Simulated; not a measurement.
# C₃H₉GaS₂: a spread of methods and bases

Aim: run C₃H₉GaS₂ under a spread of inputs, and see what each costs and gives.

Program: an electronic-structure code, Gaussian basis. Level of theory: the settings change from run to run. These are calculated values, not measurements.

## 1. The geometry

An earlier PBE0-D4 in a triple-zeta def2 set relaxation fixed the geometry.

SMILES `C[CH](C)[Ga]([SH])[SH]`, 15 atoms, charge 0, spin multiplicity 1.

Atoms are counted from 1 here; the program's logs count them from 0.

Bond lengths: C1–C2 1.526 Å, C1–H7 1.096 Å, C1–H8 1.094 Å, C1–H9 1.093 Å, C2–C3 1.522 Å, C2–Ga4 1.980 Å, C2–H10 1.097 Å, C3–H11 1.094 Å, C3–H12 1.096 Å, C3–H13 1.093 Å, Ga4–S5 2.209 Å, Ga4–S6 2.208 Å, S5–H14 1.344 Å, S6–H15 1.343 Å. Angles: C2–C1–H7 110.6°, C2–C1–H8 111.6°, C2–C1–H9 112.4°, H7–C1–H8 107.0°, H7–C1–H9 107.5°, H8–C1–H9 107.5°, C1–C2–C3 112.0°, C1–C2–Ga4 110.5°, C1–C2–H10 108.3°, C3–C2–Ga4 112.4°, C3–C2–H10 108.7°, Ga4–C2–H10 104.4°, C2–C3–H11 111.6°, C2–C3–H12 110.7°, C2–C3–H13 112.3°, H11–C3–H12 107.0°, H11–C3–H13 107.7°, H12–C3–H13 107.3° and more.

As a file:

```mol
C3H9GaS2
  3D, bonds by distance, orders not assigned

 15 14  0  0  0  0  0  0  0  0999 V2000
   -1.4880   -0.2298    0.9553 C   0  0
    0.0051   -0.0216    0.7191 C   0  0
    0.7703   -1.3371    0.7103 C   0  0
    0.3068    1.0390   -0.9254 Ga  0  0
    1.6747    0.4516   -2.5569 S   0  0
   -0.7712    2.9393   -1.2454 S   0  0
   -1.6587   -0.7481    1.9058 H   0  0
   -1.9384   -0.8441    0.1699 H   0  0
   -2.0390    0.7131    0.9908 H   0  0
    0.3972    0.6089    1.5268 H   0  0
    0.4386   -1.9907   -0.1024 H   0  0
    0.6118   -1.8846    1.6464 H   0  0
    1.8477   -1.1894    0.5983 H   0  0
    2.0478   -0.6901   -1.9544 H   0  0
   -0.2047    3.1836   -2.4382 H   0  0
  1  2  8  0
  2  3  8  0
  2  4  8  0
  4  5  8  0
  4  6  8  0
  1  7  8  0
  1  8  8  0
  1  9  8  0
  2 10  8  0
  3 11  8  0
  3 12  8  0
  3 13  8  0
  5 14  8  0
  6 15  8  0
M  END
```

## 2. wB97X-V/6-31G

This run has atoms shaken by 0.08 Å, a point charge of -1.00 e beside it, high accuracy, the search for lower states set to full.

Contents of in.yaml:

```yaml
crystal:
  periodic: [false, false, false]
  atoms:
    - {symbol: C, position_ang: [-1.321506, -0.166450, 0.917573]}
    - {symbol: C, position_ang: [-0.020165, -0.013520, 0.817814]}
    - {symbol: C, position_ang: [0.988597, -1.241050, 0.681057]}
    - {symbol: Ga, position_ang: [0.268116, 1.003884, -0.831907]}
    - {symbol: S, position_ang: [1.606693, 0.590054, -2.445232]}
    - {symbol: S, position_ang: [-0.733786, 3.003265, -1.451002]}
    - {symbol: H, position_ang: [-1.726615, -0.723186, 1.935717]}
    - {symbol: H, position_ang: [-1.965017, -1.022310, 0.228724]}
    - {symbol: H, position_ang: [-2.032738, 0.635982, 1.181160]}
    - {symbol: H, position_ang: [0.324987, 0.752757, 1.412739]}
    - {symbol: H, position_ang: [0.399481, -2.119553, -0.142838]}
    - {symbol: H, position_ang: [0.670586, -1.904518, 1.629464]}
    - {symbol: H, position_ang: [1.867928, -1.010948, 0.800677]}
    - {symbol: H, position_ang: [2.073735, -0.790862, -2.035177]}
    - {symbol: H, position_ang: [-0.280542, 3.286376, -2.395938]}
basis:
  gaussian: {orbitals: 6-31G, point_charges: [{charge: -1.00, position_ang: [6.581, -0.569, -0.040]}]}
hamiltonian: {xc: {name: wB97X-V}}
accuracy: high
scf: {lower_state_search: full}
output: {forces: true}
```

Started as:

```sh
$ dft run in.yaml --threads 2 --pin off --events-out ev --progress --plain --max-ram 22528MiB --backend cpu
```

The log of the run, shortened:

```text
Functional definition: wB97X-V
  name "wB97X-V"
  cite "Mardirossian & Head-Gordon, Phys. Chem. Chem. Phys. 16, 9904 (2014) doi:10.1039/C3CP54374A"
  cite "Becke, J. Chem. Phys. 107, 8554 (1997) doi:10.1063/1.475007"
  cite "Vydrov & Van Voorhis, J. Chem. Phys. 133, 244103 (2010) doi:10.1063/1.3521275"
[...]
      + integral(e_c_pw_opposite_spin*poly(b97_u_opposite, cos0, cos1)) + vv10(b, c)
2422 factors; integrals over basis functions are off by at most 7.2e-9 eV
512 factors; integrals over basis functions are off by at most 2.1e-9 eV
[...]
mean field -77281.22501575 eV, -2840.0326362329 hartree, gradient 6.4e-8 eV, S^2 0.000000; 0 other end points of the search recorded, 0 dependent functions left out
[...]
reference -77281.22501552 eV, -2840.0326362248 hartree; 45, 45 occupied and 55, 55 virtual orbitals, 2422 factors
Total energy: -77281.22501552 eV, -2840.0326362248 hartree
Atom 0 at    -1.321506    -0.166450     0.917573 Å, force   -13.635138    -6.210037     3.531101 eV/Å
Atom 1 at    -0.020165    -0.013520     0.817814 Å, force     9.186827     0.330345    -4.806029 eV/Å
Atom 2 at     0.988597    -1.241050     0.681057 Å, force   -15.622280    -5.730980     0.926627 eV/Å
Atom 3 at     0.268116     1.003884    -0.831907 Å, force    -0.734114     1.031584    -0.022516 eV/Å
Atom 4 at     1.606693     0.590054    -2.445232 Å, force     1.721943    -2.840528    -0.633575 eV/Å
Atom 5 at    -0.733786     3.003265    -1.451002 Å, force    -6.567490    -4.232961    13.826344 eV/Å
Atom 6 at    -1.726615    -0.723186     1.935717 Å, force     1.629589     0.327724    -1.274666 eV/Å
Atom 7 at    -1.965017    -1.022310     0.228724 Å, force     2.093258     2.733993     0.897318 eV/Å
Atom 8 at    -2.032738     0.635982     1.181160 Å, force     0.641399     0.802626    -1.433190 eV/Å
Atom 9 at     0.324987     0.752757     1.412739 Å, force     1.306936     1.362635     2.625153 eV/Å
Atom 10 at     0.399481    -2.119553    -0.142838 Å, force     2.813820     3.039504     1.674875 eV/Å
Atom 11 at     0.670586    -1.904518     1.629464 Å, force     1.023164     1.261483    -1.433041 eV/Å
Atom 12 at     1.867928    -1.010948     0.800677 Å, force    10.290703     2.111797    -0.002318 eV/Å
Atom 13 at     2.073735    -0.790862    -2.035177 Å, force    -0.603426     2.331949    -0.668036 eV/Å
Atom 14 at    -0.280542     3.286376    -2.395938 Å, force     6.536485     3.707603   -13.237077 eV/Å
Dipole moment:     0.443876    -0.751068     0.503959 e Å
```

It took 59 s on 2 threads of AMD EPYC 7R13, shared host; peak memory 0.97 GiB.

Largest force 16.666 eV/Å, dipole 4.84 D.

## 3. BLYP/aug-cc-pVTZ

Options: charge +1, multiplicity 2, atoms shaken by 0.03 Å, high accuracy, the search for lower states set to light.

Contents of in.yaml:

```yaml
crystal:
  periodic: [false, false, false]
  atoms:
    - {symbol: C, position_ang: [-1.505691, -0.297627, 0.942189]}
    - {symbol: C, position_ang: [0.043489, 0.000160, 0.701816]}
    - {symbol: C, position_ang: [0.711251, -1.343781, 0.665491]}
    - {symbol: Ga, position_ang: [0.319503, 1.077013, -0.898707]}
    - {symbol: S, position_ang: [1.671455, 0.449256, -2.561431]}
    - {symbol: S, position_ang: [-0.770636, 2.917493, -1.237003]}
    - {symbol: H, position_ang: [-1.665773, -0.700645, 1.937233]}
    - {symbol: H, position_ang: [-1.952771, -0.795494, 0.167410]}
    - {symbol: H, position_ang: [-1.977451, 0.698042, 1.022813]}
    - {symbol: H, position_ang: [0.429310, 0.575537, 1.527695]}
    - {symbol: H, position_ang: [0.431152, -1.999034, -0.154250]}
    - {symbol: H, position_ang: [0.575743, -1.899772, 1.670088]}
    - {symbol: H, position_ang: [1.833307, -1.216947, 0.542213]}
    - {symbol: H, position_ang: [2.050878, -0.683460, -1.947430]}
    - {symbol: H, position_ang: [-0.191260, 3.170483, -2.485951]}
basis:
  gaussian: {orbitals: aug-cc-pVTZ}
total_charge: 1
magnetization: {spin_polarized: true, initial_magnetization: 1}
hamiltonian: {xc: {name: BLYP}}
accuracy: high
scf: {lower_state_search: light}
output: {forces: true}
```

Started as:

```sh
$ dft run in.yaml --threads 2 --pin off --events-out ev --progress --plain --max-ram 22528MiB --backend cuda --devices 0, --max-vram 18GiB
```

The log of the run, shortened:

```text
Functional definition: BLYP
  name "BLYP"
  cite "Becke, Phys. Rev. A 38, 3098 (1988) doi:10.1103/PhysRevA.38.3098"
  cite "Lee, Yang & Parr, Phys. Rev. B 37, 785 (1988) doi:10.1103/PhysRevB.37.785"
[...]
7508 factors; integrals over basis functions are off by at most 4.6e-9 eV
[...]
mean field -77302.69338280 eV, -2840.8215841705 hartree, gradient 7.4e-8 eV, S^2 0.753725; 6 other end points of the search recorded, 0 dependent functions left out
[...]
reference -77302.69346425 eV, -2840.8215871638 hartree; 45, 44 occupied and 459, 460 virtual orbitals, 7508 factors
Total energy: -77302.69346425 eV, -2840.8215871638 hartree
Atom 0 at    -1.505691    -0.297627     0.942189 Å, force     1.565403     3.933128     1.404728 eV/Å
Atom 1 at     0.043489     0.000160     0.701816 Å, force    -1.941296    -2.164951     1.046893 eV/Å
[...]
Atom 5 at    -0.770636     2.917493    -1.237003 Å, force    -0.402445     1.328756    -1.107014 eV/Å
Atom 6 at    -1.665773    -0.700645     1.937233 Å, force     0.146142    -0.662353     0.145392 eV/Å
Atom 7 at    -1.952771    -0.795494     0.167410 Å, force    -1.104472    -1.689728    -1.762855 eV/Å
Atom 8 at    -1.977451     0.698042     1.022813 Å, force    -0.402790    -0.174939    -0.113824 eV/Å
Atom 9 at     0.429310     0.575537     1.527695 Å, force     0.227962     0.548763     0.397124 eV/Å
Atom 10 at     0.431152    -1.999034    -0.154250 Å, force    -0.516663    -0.188491    -0.068637 eV/Å
Atom 11 at     0.575743    -1.899772     1.670088 Å, force     0.097652     0.671249    -1.296075 eV/Å
Atom 12 at     1.833307    -1.216947     0.542213 Å, force    -0.765945    -0.287299     0.331663 eV/Å
Atom 13 at     2.050878    -0.683460    -1.947430 Å, force     0.283278    -0.318851     0.199469 eV/Å
Atom 14 at    -0.191260     3.170483    -2.485951 Å, force    -0.253438     0.010718     0.806712 eV/Å
Dipole moment:     0.113507    -0.069133    -0.007864 e Å
```

Run time: 28 s. Hardware: 1 × H100 (card shared with other runs) with 2 threads of AMD EPYC 7R13, shared host; peak host memory 2 GiB.

Largest force 4.460 eV/Å, ⟨S²⟩ 0.754.

## 4. wB97/STO-3G

This run has relativity set to scalar.

Contents of in.yaml:

```yaml
crystal:
  periodic: [false, false, false]
  atoms:
    - {symbol: C, position_ang: [-1.488035, -0.229823, 0.955319]}
    - {symbol: C, position_ang: [0.005107, -0.021588, 0.719079]}
    - {symbol: C, position_ang: [0.770319, -1.337072, 0.710320]}
    - {symbol: Ga, position_ang: [0.306799, 1.038957, -0.925355]}
    - {symbol: S, position_ang: [1.674677, 0.451585, -2.556941]}
    - {symbol: S, position_ang: [-0.771170, 2.939251, -1.245353]}
    - {symbol: H, position_ang: [-1.658705, -0.748063, 1.905818]}
    - {symbol: H, position_ang: [-1.938384, -0.844138, 0.169944]}
    - {symbol: H, position_ang: [-2.039004, 0.713145, 0.990787]}
    - {symbol: H, position_ang: [0.397153, 0.608866, 1.526767]}
    - {symbol: H, position_ang: [0.438610, -1.990653, -0.102416]}
    - {symbol: H, position_ang: [0.611810, -1.884591, 1.646360]}
    - {symbol: H, position_ang: [1.847651, -1.189366, 0.598269]}
    - {symbol: H, position_ang: [2.047841, -0.690139, -1.954400]}
    - {symbol: H, position_ang: [-0.204658, 3.183609, -2.438198]}
basis:
  gaussian: {orbitals: STO-3G}
hamiltonian: {xc: {name: wB97}, pseudopotentials: {relativity: scalar}}
output: {forces: true}
```

Started as:

```sh
$ dft run in.yaml --threads 2 --pin off --events-out ev --progress --plain --max-ram 22528MiB --backend cpu
```

The log of the run, shortened:

```text
Functional definition: wB97
  name "wB97"
  cite "Chai & Head-Gordon, J. Chem. Phys. 128, 084106 (2008) doi:10.1063/1.2834918"
  cite "Becke, J. Chem. Phys. 107, 8554 (1997) doi:10.1063/1.475007"
[...]
  # The coefficients of nought are those of the uniform gas.
[...]
      + integral(e_c_pw_opposite_spin*poly(b97_u_opposite, 1, cos1, cos2, cos3, cos4))
720 factors; integrals over basis functions are off by at most 4.1e-5 eV
326 factors; integrals over basis functions are off by at most 2.3e-6 eV
[...]
mean field -76864.07206386 eV, -2824.7025480076 hartree, gradient 9.9e-6 eV, S^2 0.000000; 6 other end points of the search recorded, 0 dependent functions left out
[...]
reference -76864.07205616 eV, -2824.7025477245 hartree; 45, 45 occupied and 15, 15 virtual orbitals, 720 factors
Total energy: -76864.07205616 eV, -2824.7025477245 hartree
Relativity: scalar
[...]
Atom 5 at    -0.771170     2.939251    -1.245353 Å, force     1.171190    -2.201387     0.437200 eV/Å
Atom 6 at    -1.658705    -0.748063     1.905818 Å, force    -0.056891    -0.101309     0.180966 eV/Å
Atom 7 at    -1.938384    -0.844138     0.169944 Å, force    -0.027202    -0.103075    -0.166677 eV/Å
Atom 8 at    -2.039004     0.713145     0.990787 Å, force    -0.014860     0.241180    -0.003619 eV/Å
Atom 9 at     0.397153     0.608866     1.526767 Å, force     0.012690    -0.099846     0.324762 eV/Å
Atom 10 at     0.438610    -1.990653    -0.102416 Å, force    -0.076751    -0.072814    -0.157196 eV/Å
Atom 11 at     0.611810    -1.884591     1.646360 Å, force    -0.034614    -0.098676     0.171799 eV/Å
Atom 12 at     1.847651    -1.189366     0.598269 Å, force     0.193488     0.121127    -0.038382 eV/Å
Atom 13 at     2.047841    -0.690139    -1.954400 Å, force     0.152455    -0.107756     0.040133 eV/Å
Atom 14 at    -0.204658     3.183609    -2.438198 Å, force     0.067879     0.139279    -0.167959 eV/Å
Dipole moment:     0.108361    -0.098677    -0.036467 e Å
```

Run time: 20 s. Hardware: 2 threads of AMD EPYC 7R13, shared host.

Largest force 3.816 eV/Å, dipole 0.73 D.

## 5. B2PLYP/x2c-TZVPPall

Options: unrestricted orbitals.

in.yaml: that of step 4 with these lines changed.

```diff
@@ -19,4 +19,4 @@
 basis:
-  gaussian: {orbitals: STO-3G}
-hamiltonian: {xc: {name: wB97}, pseudopotentials: {relativity: scalar}}
-output: {forces: true}
+  gaussian: {orbitals: x2c-TZVPPall}
+magnetization: {spin_polarized: true, initial_magnetization: 0}
+hamiltonian: {xc: {name: B2PLYP}}
```

Started as:

```sh
$ dft run in.yaml --threads 2 --pin off --events-out ev --progress --plain --max-ram 22528MiB --backend cuda --devices 0, --max-vram 18GiB
```

The log of the run, shortened:

```text
Functional definition: B2PLYP
  name "B2PLYP"
  cite "Grimme, J. Chem. Phys. 124, 034108 (2006) doi:10.1063/1.2148954"
  cite "Becke, Phys. Rev. A 38, 3098 (1988) doi:10.1103/PhysRevA.38.3098"
  cite "Lee, Yang & Parr, Phys. Rev. B 37, 785 (1988) doi:10.1103/PhysRevB.37.785"
[...]
2077 factors; integrals over basis functions are off by at most 1.0e-3 eV
[...]
mean field -77858.39819605 eV, -2861.2433593872 hartree, gradient 2.9e-6 eV, S^2 0.000000; 0 other end points of the search recorded, 0 dependent functions left out
22 core orbitals not correlated: weight in the atoms' cores, before any rotation towards them, 1.000 or more for the frozen orbitals, at most 0.000 for the correlated occupied ones
reference -77858.39840614 eV, -2861.2433671077 hartree; 23, 23 occupied and 306, 306 virtual orbitals, 2077 factors
second order -37.48788182 eV of doubles, -0.00000000 eV of singles
Total energy: -77868.52013423 eV, -2861.6153337543 hartree
Relativity: scalar
```

It took 4 s on 1 × H100 (card shared with other runs) with 2 threads of AMD EPYC 7R13, shared host; peak host memory 1.6 GiB.

⟨S²⟩ 0.000.

## 6. wB97X-V/def2-mTZVP

This run has density fitting with cc-pVTZ-jkfit.

in.yaml: that of step 5 with these lines changed.

```diff
@@ -19,4 +19,4 @@
 basis:
-  gaussian: {orbitals: x2c-TZVPPall}
-magnetization: {spin_polarized: true, initial_magnetization: 0}
-hamiltonian: {xc: {name: B2PLYP}}
+  gaussian: {orbitals: def2-mTZVP, fitting: {mean_field: cc-pVTZ-jkfit}}
+hamiltonian: {xc: {name: wB97X-V}}
+output: {forces: true}
```

Started as:

```sh
$ dft run in.yaml --threads 2 --pin off --events-out ev --progress --plain --max-ram 22528MiB --backend cpu
```

The log of the run, shortened:

```text
Functional definition: wB97X-V
  name "wB97X-V"
  cite "Mardirossian & Head-Gordon, Phys. Chem. Chem. Phys. 16, 9904 (2014) doi:10.1039/C3CP54374A"
  cite "Becke, J. Chem. Phys. 107, 8554 (1997) doi:10.1063/1.475007"
  cite "Vydrov & Van Voorhis, J. Chem. Phys. 133, 244103 (2010) doi:10.1063/1.3521275"
[...]
      + integral(e_c_pw_opposite_spin*poly(b97_u_opposite, cos0, cos1)) + vv10(b, c)
956 factors; integrals over basis functions are off by at most 1.2e-1 eV
956 factors; integrals over basis functions are off by at most 4.9e-7 eV
[...]
mean field -77301.08740935 eV, -2840.7625657346 hartree, gradient 1.1e-5 eV, S^2 0.000000; 0 other end points of the search recorded, 0 dependent functions left out
[...]
reference -77301.08740700 eV, -2840.7625656482 hartree; 45, 45 occupied and 119, 119 virtual orbitals, 956 factors
Total energy: -77301.08740700 eV, -2840.7625656482 hartree
[...]
Atom 5 at    -0.771170     2.939251    -1.245353 Å, force    -0.017000    -0.089230     0.127707 eV/Å
Atom 6 at    -1.658705    -0.748063     1.905818 Å, force    -0.016387    -0.013234     0.029874 eV/Å
Atom 7 at    -1.938384    -0.844138     0.169944 Å, force    -0.028118    -0.031745    -0.039712 eV/Å
Atom 8 at    -2.039004     0.713145     0.990787 Å, force    -0.031575     0.044905     0.006309 eV/Å
Atom 9 at     0.397153     0.608866     1.526767 Å, force     0.004233    -0.010066     0.084105 eV/Å
Atom 10 at     0.438610    -1.990653    -0.102416 Å, force    -0.013646    -0.040051    -0.042704 eV/Å
Atom 11 at     0.611810    -1.884591     1.646360 Å, force     0.005871    -0.027571     0.023377 eV/Å
Atom 12 at     1.847651    -1.189366     0.598269 Å, force     0.062508    -0.000336     0.000181 eV/Å
Atom 13 at     2.047841    -0.690139    -1.954400 Å, force     0.081261    -0.161484     0.035816 eV/Å
Atom 14 at    -0.204658     3.183609    -2.438198 Å, force     0.044448     0.082854    -0.163494 eV/Å
Dipole moment:     0.068158    -0.365493     0.307832 e Å
```

Run time: 13 s. Hardware: 2 threads of AMD EPYC 7R13, shared host; peak memory 0.86 GiB.

Largest force 0.376 eV/Å, dipole 2.32 D.

## 7. LC-wPBE/aug-pcseg-2

Set apart from the defaults: coordinates scaled by 0.92.

Contents of in.yaml:

```yaml
crystal:
  periodic: [false, false, false]
  atoms:
    - {symbol: C, position_ang: [-1.368992, -0.211437, 0.878894]}
    - {symbol: C, position_ang: [0.004699, -0.019861, 0.661553]}
    - {symbol: C, position_ang: [0.708693, -1.230106, 0.653494]}
    - {symbol: Ga, position_ang: [0.282255, 0.955840, -0.851326]}
    - {symbol: S, position_ang: [1.540703, 0.415459, -2.352386]}
    - {symbol: S, position_ang: [-0.709476, 2.704110, -1.145725]}
    - {symbol: H, position_ang: [-1.526009, -0.688218, 1.753353]}
    - {symbol: H, position_ang: [-1.783313, -0.776607, 0.156349]}
    - {symbol: H, position_ang: [-1.875883, 0.656094, 0.911524]}
    - {symbol: H, position_ang: [0.365381, 0.560157, 1.404625]}
    - {symbol: H, position_ang: [0.403521, -1.831401, -0.094222]}
    - {symbol: H, position_ang: [0.562865, -1.733823, 1.514651]}
    - {symbol: H, position_ang: [1.699839, -1.094217, 0.550407]}
    - {symbol: H, position_ang: [1.884013, -0.634928, -1.798048]}
    - {symbol: H, position_ang: [-0.188286, 2.928920, -2.243142]}
basis:
  gaussian: {orbitals: aug-pcseg-2}
hamiltonian: {xc: {name: LC-wPBE}}
output: {forces: true}
```

Started as:

```sh
$ dft run in.yaml --threads 2 --pin off --events-out ev --progress --plain --max-ram 22528MiB --backend cuda --devices 0, --max-vram 18GiB
```

The log of the run, shortened:

```text
Functional definition: LC-wPBE
  name "LC-wPBE"
  cite "Vydrov & Scuseria, J. Chem. Phys. 125, 234109 (2006) doi:10.1063/1.2409292"
  cite "Heyd & Scuseria, J. Chem. Phys. 120, 7274 (2004) doi:10.1063/1.1668634"
  cite "Ernzerhof & Perdew, J. Chem. Phys. 109, 3313 (1998) doi:10.1063/1.476928"
  cite "Perdew, Burke & Ernzerhof, Phys. Rev. Lett. 77, 3865 (1996) doi:10.1103/PhysRevLett.77.3865"
  parent pbe
[...]
2261 factors; their error is unknown
1144 factors; integrals over basis functions are off by at most 3.1e-5 eV
[...]
mean field -77295.21581634 eV, -2840.5467886715 hartree, gradient 2.7e-5 eV, S^2 0.000000; 0 other end points of the search recorded, 0 dependent functions left out
[...]
reference -77295.21581635 eV, -2840.5467886719 hartree; 45, 45 occupied and 459, 459 virtual orbitals, 2261 factors
Total energy: -77295.21581635 eV, -2840.5467886719 hartree
[...]
Atom 5 at    -0.709476     2.704110    -1.145725 Å, force    -3.076485     2.127247     2.693110 eV/Å
Atom 6 at    -1.526009    -0.688218     1.753353 Å, force    -0.730739    -1.764170     3.197529 eV/Å
Atom 7 at    -1.783313    -0.776607     0.156349 Å, force    -1.674073    -2.101889    -2.624175 eV/Å
Atom 8 at    -1.875883     0.656094     0.911524 Å, force    -2.056573     3.149934     0.158296 eV/Å
Atom 9 at     0.365381     0.560157     1.404625 Å, force     1.330434     2.149782     2.742618 eV/Å
Atom 10 at     0.403521    -1.831401    -0.094222 Å, force    -1.053262    -2.336106    -2.732013 eV/Å
Atom 11 at     0.562865    -1.733823     1.514651 Å, force    -0.450990    -1.986500     3.127579 eV/Å
Atom 12 at     1.699839    -1.094217     0.550407 Å, force     3.720882     0.328890    -0.367353 eV/Å
Atom 13 at     1.884013    -0.634928    -1.798048 Å, force     1.134533    -3.142383     1.484885 eV/Å
Atom 14 at    -0.188286     2.928920    -2.243142 Å, force     1.448342     0.824877    -3.268435 eV/Å
Dipole moment:     0.060388    -0.290116     0.253313 e Å
```

Run time: 5.5 s. Hardware: 1 × H100 (card shared with other runs) with 2 threads of AMD EPYC 7R13, shared host; peak host memory 1.3 GiB.

Largest force 4.609 eV/Å, dipole 1.87 D.

[end of part 1 of 2]
